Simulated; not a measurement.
# SrMn2As2 (P-3m1): electronic structure

What is the electronic structure of SrMn2As2 (P-3m1) at the cell found before?

Program: an electronic-structure code. Level of theory: DFT r²SCAN, scalar-relativistic, plane waves, PAW. These are calculated values, not measurements.

**Measured values to compare with.**

From “Collinear antiferromagnetism in trigonal SrMn2As2 revealed by single-crystal neutron diffraction”, 2016, arxiv:1605.02004, for a bulk crystal of SrMn2As2 at 5 K: lattice constant a 4.29 ± 0.01 Å.

“Antiferromagnetism in trigonal SrMn2As2 and CaMn2As2 single crystals”, 2016, arxiv:1605.02052 reports, for a powder of SrMn2As2 at 300 K: lattice constant c 7.2997 ± 0.0002 Å.

The results are compared with them further down.

### 1 The structure to begin with

It takes space group P-3m1 (No. 164, trigonal). Conventional cell: a = 4.293 Å, b = 4.293 Å, c = 7.278 Å, α = 90.00°, β = 90.00°, γ = 120.00°. Sr (site symmetry -3m) is surrounded by 6 As at 3.17 Å. Mn (site symmetry 3m) has 4 As at 2.52 to 2.61 Å as nearest neighbours. Around As (site symmetry 3m) lie 4 Mn at 2.52 to 2.61 Å and 3 Sr at 3.17 Å.

Structure file:

```
Sr Mn As
1.0
     4.29301    0.00000    0.00000
    -2.14651    3.71786    0.00000
     0.00000    0.00000    7.27787
Sr Mn As
1 2 2
Direct
  0.00000 0.00000 0.00000
  0.33333 0.66667 0.61681
  0.66667 0.33333 0.38319
  0.33333 0.66667 0.27101
  0.66667 0.33333 0.72899
```

The moments start at Mn 4.48, -4.48 μB.

### 2 A single point with the electronic structure

input.yaml

```yaml
crystal:
  lattice:
    - [4.2930122546, 0.0, 0.0]
    - [-2.1465061273, 3.7178576712, 0.0]
    - [0.0, 0.0, 7.2778706856]
  atoms:
    - { symbol: Sr, position: [0.0, 0.0, -4.0e-10] }
    - { symbol: Mn, position: [0.3333333333, 0.6666666667, 0.6168052955], spin: 4.48 }
    - { symbol: Mn, position: [0.6666666667, 0.3333333333, 0.3831947043], spin: -4.48 }
    - { symbol: As, position: [0.3333333333, 0.6666666667, 0.2710086947] }
    - { symbol: As, position: [0.6666666667, 0.3333333333, 0.728991306] }
basis:
  ecutwfc: 500
  ecutrho_ratio: 4
kpoints:
  mp_grid: { grid: [10, 10, 6] }
  band_path:
    path:
      - [[0.0, 0.0, 0.0], [0.5, 0.0, 0.0], [0.33333333, 0.33333333, 0.0], [0.0, 0.0, 0.0], [0.0, 0.0, 0.5], [0.5, 0.0, 0.5], [0.33333333, 0.33333333, 0.5], [0.0, 0.0, 0.5]]
      - [[0.5, 0.0, 0.5], [0.5, 0.0, 0.0]]
      - [[0.33333333, 0.33333333, 0.5], [0.33333333, 0.33333333, 0.0]]
    npoints: 14
hamiltonian:
  xc: r2scan
scf:
  occupations: { method: gaussian, width: 0.05 }
  n_extra_bands: 27
output:
  forces: true
  stress: true
  eigenvalues: true
  populations: true
  dos: { projected: true, de: 0.02, nscf_kmesh: { grid: [15, 15, 9] } }
  bader: true
magnetization:
  spin_polarized: true
checkpoint:
  read: start.run
  write: ck
  compress: false
  write_wavefunctions: false
  write_every: 100000
```

The run starts from a saved state of the same cell, the folder start.run.

The run is started by

```sh
$ dft run input.yaml --threads 4 --pin off --max-ram 10240MiB --backend cpu --events-out ev --progress --plain --runs-dir out
```

Standard output:

```text
Warning: checkpoint.read: spin seed differs: saved c642310d65c4…, current fc1f9e9d9006…; the loaded state replaces the seed-built initial guess (but the starting_ns of a DFT+U solve that opens without the state's occupation matrices), so the run may converge into the producing seed's basin, or, where the symmetry group that follows from this deck's starting moments and starting_ns does not hold the saved magnetisation, lose that magnetisation at its first build. Where atoms have moved since the state was saved, this difference can also decide whether moments are moved with them. A self-consistent run of this deck without the state starts from its starting moments and, under a DFT+U term, its starting_ns
Warning: RAYON_NUM_THREADS=4 ignored (pool sized by the plan → 4); use --threads N
scf.n_extra_bands = 27 over 35 filled bands (N_el = 70.0): the run solves 62 bands
Engine: dft, x86_64-unknown-linux-gnu
Pseudopotentials: kind: paw
Pseudopotential: Sr, paw, valence charge 10, recommended cutoff 500 eV (meta_gga), Sr.paw
Pseudopotential: Mn, paw, valence charge 15, recommended cutoff 500 eV (meta_gga), Mn.paw
Pseudopotential: As, paw, valence charge 15, recommended cutoff 500 eV (meta_gga), As.paw
Functional definition: r2SCAN
  parameter k0 = 0.174
  parameter k1 = 0.065
  parameter a1 = 4.9479
  exchange = r2scan_x(k0 = k0, k1 = k1, a1 = a1)
  correlation = r2scan_c
Crystal: 5 atoms, lattice volume = 116.161 Å³
Basis set: ecut = 500 eV, 2961 PW (Γ), exchange–correlation on 128×128×216 points (64 copies of the dense FFT grid, shifted against one another)
Bands: 62, of which v1, the nominal top of the filled ones, is band 35 counted from 1 (34 counted from 0)
Symmetry: 6 space group operations
Space group: P3m1 (ITA 156), of the structure as read, at distance tolerance 4.9e-5 Å
Magnetic group: BNS 164.87 (UNI 1317), of the structure as read, at distance tolerance 4.9e-5 Å
k-points: 72 of 600 (time reversal used)
Non-local potential: Sr, projectors of the file, l = 0: 3, l = 1: 2, l = 2: 2
Non-local potential: Mn, projectors of the file, l = 0: 3, l = 1: 2, l = 2: 3, l = 3: 1
Non-local potential: As, projectors of the file, l = 0: 2, l = 1: 2, l = 2: 3, l = 3: 1
PAW form: soft (Blöchl's): semilocal exchange-correlation on the pseudo side does not see the compensation charge
PAW frozen core: Sr, regenerated for the run's functional (the file was generated under x = pbe(κ = 0.804, μ = 0.2195149727645171), c = pbe(β = 0.06672455060314922))
PAW frozen core: Mn, regenerated for the run's functional (the file was generated under x = pbe(κ = 0.804, μ = 0.2195149727645171), c = pbe(β = 0.06672455060314922))
PAW frozen core: As, regenerated for the run's functional (the file was generated under x = pbe(κ = 0.804, μ = 0.2195149727645171), c = pbe(β = 0.06672455060314922))
PAW one-centre angular grid: Sr, 302 points (default); XC on 160 Gauss nodes
PAW one-centre angular grid: Mn, 590 points (default); XC on 160 Gauss nodes
PAW one-centre angular grid: As, 590 points (default); XC on 160 Gauss nodes
Initial density: read from a saved state, or passed on in memory by an earlier SCF of this step, an earlier step, the calling program or the single point that the run made first
Stability of the state it starts from, as read at its close in the collinear treatment: not read, because the mixer in use, unlike msr1, does not test its closes by its own steps (another_mixer); its run was given moments
Starting moments: Σ|m| = 8.96 μB on 2 of 5 sites; this step starts from the density that it was given
Initial wavefunctions: pseudopotential atomic-orbital guess
Functional: x = r2scan, c = r2scan; τ floored in thin density (d = 2e-4 eV/Å³)
iter 1 solved again at ethr=8.37e-6 eV; its pass at ethr=3.10e-3 eV (dr2=5.86e-3 eV) is discarded
SCF iter   1: F=—  HF=-21096.928300 eV  |F-HF|=—  |Δ(HF+E_count)|=         —  Δρ=1.98e-6 (↑1.93e-6 ↓1.98e-6)  dr2=6.91e-9  dr2_τ=9.31e-10  dr2_m=1.03e-10  M=0.000 μB ∫|m|=9.214 μB  β_m=0.30  ethr=8.37e-6  ⟨swp⟩=5.6  Hψ=63061  notcnv=0  defer=2
eigensolver tolerance schedule: the retry pair's looser diagonalisation over-reported the residual by 848508.76 of it (diagonalisation noise at an unbounded share of the residual, at the tolerance the schedule requests for it); recorded, not acted on — ethr = c·dr2/N_el stays at c = 1.0e-1
preconditioner: auto → Resta (q_TF=auto, 2.507 Å⁻¹)  ε∞=2.8  [insulator: Δε(μ)=0.410 eV  Ē_g=14.578 eV  σ=0.050 eV  W_gap=1.00  n_scr=34 (ndim 8)  ℏωp=19.5 eV  f_vac=0.018  D(μ)=0.00/eV (n_scr^D=0)  ε∞_Penn≈2.8]
spin=Collinear: Resta preconditioning applied to the charge; magnetization (m = ρ↑ − ρ↓) channel mixes plain (no charge-response kernel on spin).
SCF iter   2: F=—  HF=-21096.928311 eV  |F-HF|=—  |Δ(HF+E_count)|=   1.08e-5  Δρ=6.42e-7 (↑6.32e-7 ↓6.42e-7)  dr2=9.89e-10  dr2_τ=7.84e-10  dr2_m=1.62e-11  M=0.000 μB ∫|m|=9.214 μB  β_m=0.30  ethr=9.87e-12  ⟨swp⟩=12.0  Hψ=56821  notcnv=0  κ⁻¹=1.0e0(r=1)
SCF iter   3: F=-21096.928311 eV  HF=-21096.928311 eV  |F-HF|=5.46e-11  |Δ(HF+E_count)|=  5.42e-10  Δρ=4.34e-7 (↑4.23e-7 ↓4.34e-7)  dr2=3.54e-10  dr2_τ=8.07e-11  dr2_m=5.14e-12  M=0.000 μB ∫|m|=9.214 μB  ethr=1.41e-12  ⟨swp⟩=1.0  Hψ=22082  notcnv=0
SCF 1 converged in 3 iterations: F = -21096.928311 eV  dr2 = 3.54e-10
this state was not tested for a lower state beside it, because the mixer in use, unlike msr1, does not test its closes by its own steps (another_mixer; see scf.mixing.algorithm and scf.lower_state_search)
NSCF: frozen V_eff on 129 k-points
NSCF: frozen V_eff on 211 k-points
SCF converged after 3 iterations
Magnetization: 0.0000 μB (35.0000 up, 35.0000 down)
Absolute magnetization: 9.2195 μB (∫|ρ↑−ρ↓|, with the PAW one-centre terms)
Spin contamination: 4.6829 ħ² per cell (⟨S²⟩ above its minimum at these occupations)
Per-site moments (μB) at R_I (Å): [(-9.317421065629711e-9, 1.306625678793128), (4.072861489322105, 1.0381234644587587), (-4.072861433511864, 1.038123467160668), (0.00329208890155521, 1.0381234644587587), (-0.003292084432399576, 1.038123467160668)]
Free energy (F): -21096.928311 eV
Harris-Foulkes:  -21096.928311 eV  (|F-HF|=5.46e-11)
Internal energy: -21096.928311 eV  (E = F + TS)
E sigma→0 (E₀):  -21096.928311 eV
Fermi energy:    10.106327 eV
--- Per-component energies (eV) ---
  E_band       = -1248.114284
  E_kinetic    = 1052.597257
  E_local      = -9954.481295  (includes V_loc(G=0)·N_el)
  E_nonlocal   = -634.558997
  E_hartree    = 4581.312820
  E_xc         = -528.448095
  E_vxc        = -664.159407  (∫ρ·V_xc dr)
  E_paw        = -9044.208806  (= ΣΔE_a)
  E_vpaw       = -249.874348  (= ΣTr[D̂ρ^β])
  E_aug_tail   = -0.000022  (compensation charges beyond the density's cutoff)
  E_vtau       = 39.737141  (kinetic-family band-sum trace: ∫τ·v_τ [+ j·A + Jᵃ·Aᵃ] dr)
  E_ewald      = -6565.514234
  E_core_change = -3.626938  (= ΣΔE_core)
  E_smearing   = -0.000000  (= −TS)
  E_closure    = -0.000000  (closes the sum)
  Σ components = -21096.928311   (vs F -21096.928311, Δ=0.00e0)
--- Forces (eV/Å), atoms counted from 1 ---
  atom   1  Sr     0.00000000     0.00000000     0.00000007
  atom   2  Mn     0.00000000     0.00000000    -0.00016499
  atom   3  Mn    -0.00000000     0.00000000     0.00016508
  atom   4  As     0.00000000     0.00000000    -0.00146333
  atom   5  As     0.00000000     0.00000000     0.00146309
  max |Σ_I F_I| component: 7.76e-8 eV/Å
--- Stress (GPa, compression-positive) ---
       -0.013000       0.000000       0.000000
        0.000000      -0.013000       0.000000
       -0.000000       0.000000      -0.010240
  P = ⅓ Tr σ = -0.0121 GPa (-0.121 kbar)
--- Band table (eV; the first three rows and the last of 144) ---
  k-point 0 ↑: bands = ["-75.5434", "-69.7572", "-43.0574", "-43.0574", "-42.9529", "-37.3043", "-37.2298", "-37.2298", "-26.8609", "-25.7456", "-25.7451", "-25.7451", "-25.7418", "-25.7418", "-25.7311", "-25.7293", "-25.7293", "-25.7280", "-25.7280", "-8.3575", "-8.2302", "-8.2302", "-2.1334", "-1.1071", "5.0578", "5.4863", "5.4863", "5.8903", "6.1139", "6.1139", "7.8467", "7.8467", "9.0683", "9.9026", "9.9026", "11.3541", "11.3541", "11.4336", "12.0074", "12.8497", "12.9887", "12.9887", "13.5502", "13.5502", "13.6326", "14.5100", "14.5100", "16.1019", "16.1019", "17.4033", "18.4195", "19.2764", "19.2764", "19.5149", "20.8576", "21.2632", "21.2632", "21.9344", "22.3965", "22.3965", "23.3465", "23.3465"]
  k-point 1 ↑: bands = ["-75.5433", "-69.7571", "-43.0574", "-43.0574", "-42.9529", "-37.3043", "-37.2298", "-37.2298", "-26.8609", "-25.7456", "-25.7451", "-25.7451", "-25.7418", "-25.7418", "-25.7311", "-25.7293", "-25.7293", "-25.7280", "-25.7280", "-8.3582", "-8.2302", "-8.2302", "-2.0817", "-1.1768", "5.1054", "5.4838", "5.4838", "5.9490", "6.1127", "6.1127", "7.8727", "7.8727", "8.8083", "9.8500", "9.8500", "11.3677", "11.3677", "11.4159", "12.2946", "12.8952", "12.8952", "12.9815", "13.5924", "13.6255", "13.6255", "14.6547", "14.6547", "16.1664", "16.1664", "17.0472", "18.5745", "18.7360", "18.7360", "19.0540", "20.9658", "21.6219", "21.6219", "22.0200", "22.0200", "22.2907", "24.0990", "24.0990"]
  k-point 2 ↑: bands = ["-75.5433", "-69.7571", "-43.0574", "-43.0574", "-42.9529", "-37.3042", "-37.2298", "-37.2298", "-26.8609", "-25.7456", "-25.7451", "-25.7451", "-25.7418", "-25.7418", "-25.7311", "-25.7293", "-25.7293", "-25.7280", "-25.7280", "-8.3598", "-8.2302", "-8.2302", "-1.9461", "-1.3478", "5.1910", "5.4786", "5.4786", "6.1078", "6.1105", "6.1105", "7.9276", "7.9276", "8.3276", "9.7430", "9.7430", "11.4105", "11.4105", "11.4638", "12.5291", "12.6972", "12.6972", "13.2157", "13.7883", "13.7883", "13.8887", "15.0407", "15.0407", "16.1490", "16.1490", "16.3778", "17.9719", "18.1121", "18.1121", "19.0745", "20.7530", "20.7530", "21.1832", "23.3483", "23.3483", "23.5248", "24.1449", "24.8884"]
  k-point 71 ↓: bands = ["-75.5433", "-69.7571", "-43.0580", "-43.0578", "-42.9529", "-37.3041", "-37.2307", "-37.2304", "-26.8509", "-25.7457", "-25.7449", "-25.7449", "-25.7421", "-25.7409", "-25.7308", "-25.7292", "-25.7291", "-25.7281", "-25.7276", "-8.3873", "-8.3470", "-8.2812", "-1.1281", "-1.0051", "5.1816", "5.2197", "5.6106", "5.9736", "6.2304", "6.2937", "6.6079", "7.0229", "7.4717", "7.8698", "8.2151", "10.9968", "11.1314", "11.4348", "11.9254", "12.2170", "13.4905", "13.6344", "14.7375", "15.3711", "15.6183", "16.1827", "16.2398", "16.8412", "17.0276", "17.6452", "17.9595", "18.8784", "19.7213", "20.2961", "20.5694", "21.7522", "22.5012", "23.9700", "24.0929", "24.4054", "24.9573", "25.0375"]
--- Löwdin populations: 5 sites ---
  site symbol       q [e]    m [muB]
     0     Sr      8.4127    -0.0000
     1     Mn     14.0617     4.4082
     2     Mn     14.0617    -4.4082
     3     As     16.4405    -0.0361
     4     As     16.4405     0.0361
  spilling = 0.008325 (of n_electrons = 70.000000)
--- Bader charges: 5 sites ---
  site symbol  charge [e]  shift [e]    m [muB]
     0     Sr      1.4361     0.0000     0.0000
     1     Mn      0.8470     0.0014     4.3749
     2     Mn      0.8470     0.0014    -4.3749
     3     As     -1.5651     0.0014    -0.0884
     4     As     -1.5651     0.0014     0.0884
  estimated error of the sums over rays = 6.4e-4 e
```

It took 2 min on 4 threads of Intel Xeon 6975P-C (Granite Rapids), shared host; peak memory 2 GiB.

This gives: volume 23.232 Å³/atom, pressure -0.01 GPa, mesh gap 0.41 eV, moments in the atoms' spheres Mn 4.07, -4.07 μB.

Band energies at the corners of the path (eV from the valence-band top), the three nearest on each side:

```tsv
point	filled	empty
Γ ↑	-0.83 0.00 0.00	1.45 1.45 1.53
M ↑	-2.20 -1.90 -1.51	0.41 1.52 1.66
K ↑	-2.12 -2.11 -2.06	1.13 1.16 1.66
A ↑	-1.82 -0.21 -0.21	1.54 1.54 1.60
L ↑	-2.41 -1.37 -1.30	0.95 1.14 1.67
H ↑	-2.49 -2.00 -1.75	1.10 1.24 1.50
Γ ↓	-0.83 0.00 0.00	1.45 1.45 1.53
M ↓	-2.20 -1.90 -1.51	0.41 1.52 1.66
K ↓	-2.12 -2.11 -2.06	1.13 1.16 1.66
A ↓	-1.82 -0.21 -0.21	1.54 1.54 1.60
L ↓	-2.41 -1.37 -1.30	0.95 1.14 1.67
H ↓	-2.49 -2.00 -1.75	1.10 1.24 1.50
```

Highest filled and lowest empty level along the path:

```tsv
distance (1/Å)	highest filled (eV)	lowest empty (eV)
0.00	0.00	1.45
0.30	-0.50	0.92
0.60	-1.26	0.50
0.88	-1.51	0.42
1.05	-1.68	0.69
1.23	-1.91	1.00
1.47	-1.80	0.96
1.82	-0.97	0.78
2.17	-0.13	1.24
2.40	-0.02	1.46
2.56	-0.13	1.49
2.71	-0.21	1.54
2.98	-0.44	1.36
3.28	-1.02	1.09
3.59	-1.30	0.95
3.76	-1.44	1.06
3.93	-1.63	1.09
4.14	-1.71	1.10
4.49	-1.47	1.12
4.84	-0.41	1.39
5.08	-1.30	0.93
5.23	-1.37	0.63
5.39	-1.48	0.44
5.51	-1.75	1.10
5.67	-1.90	1.12
5.82	-2.05	1.15
```

Counts of states by energy window, in eV from the valence-band top:

```tsv
from	to	up	down	Mn 3d	As 4p
-7	-6	0.00	0.00	0.00	0.00
-6	-5	0.07	0.07	0.03	0.07
-5	-4	2.93	2.93	2.94	2.20
-4	-3	3.21	3.21	4.50	1.55
-3	-2	2.44	2.44	1.71	2.74
-2	-1	1.90	1.90	1.32	2.15
-1	0	0.46	0.46	0.30	0.53
0	1	0.51	0.51	0.61	0.02
1	2	2.95	2.95	4.41	0.33
2	3	1.72	1.72	2.22	0.39
3	4	1.69	1.69	0.71	0.30
```

The projection uses the shells of the potentials' files: it has no valence p orbitals on Sr, Mn, nor d on Sr, so such weight is missing from the shares.

Spin moments on the atoms, as numbers (put along z; the direction is arbitrary without spin–orbit coupling):

```tsv
atom	x (μB)	y (μB)	z (μB)
Mn2	0.00	0.00	4.07
Mn3	0.00	0.00	-4.07
```

### 3 What came out

```
               quantity                           value
               pressure                       -0.01 GPa
                    gap   0.41 eV on the path, indirect
spin moments in spheres               Mn 4.07, -4.07 μB
          Bader charges  Sr +1.44; Mn +0.85; As -1.57 e
```

What this shows: Only this one magnetic order is considered here. It has an indirect gap of 0.41 eV on the path (valence top at Γ, conduction bottom at M); the top 0.5 eV of the valence band is led by As 4p (64 % of the projected weight, then Mn 3d with 35 %), the lowest 0.3 eV of the conduction band by Mn 3d (91 % of the projected weight). The Bader partition leaves Sr most positive, at +1.44 e. Against the measured lattice constant a of SrMn2As2, 4.29 Å (5 K; “Collinear antiferromagnetism in trigonal SrMn2As2 revealed by single-crystal neutron diffraction”, 2016, arxiv:1605.02004), the calculated 4.293 Å is off by +0.1 %. 2 values of this kind are on record (4.29 to 4.2962 Å); this one was drawn at random, those with a stated uncertainty first. The calculation is for 0 K without zero-point motion. A measured lattice constant c of SrMn2As2 is 7.2997 Å (300 K; powder; “Antiferromagnetism in trigonal SrMn2As2 and CaMn2As2 single crystals”, 2016, arxiv:1605.02052); the calculated 7.278 Å misses it by -0.3 %. 2 values of this kind are on record (7.24 to 7.2997 Å); this one was drawn at random, those with a stated uncertainty first.

The gaps are Kohn-Sham values of a semilocal functional, not quasiparticle or optical gaps. Such gaps usually fall short of the measured ones.
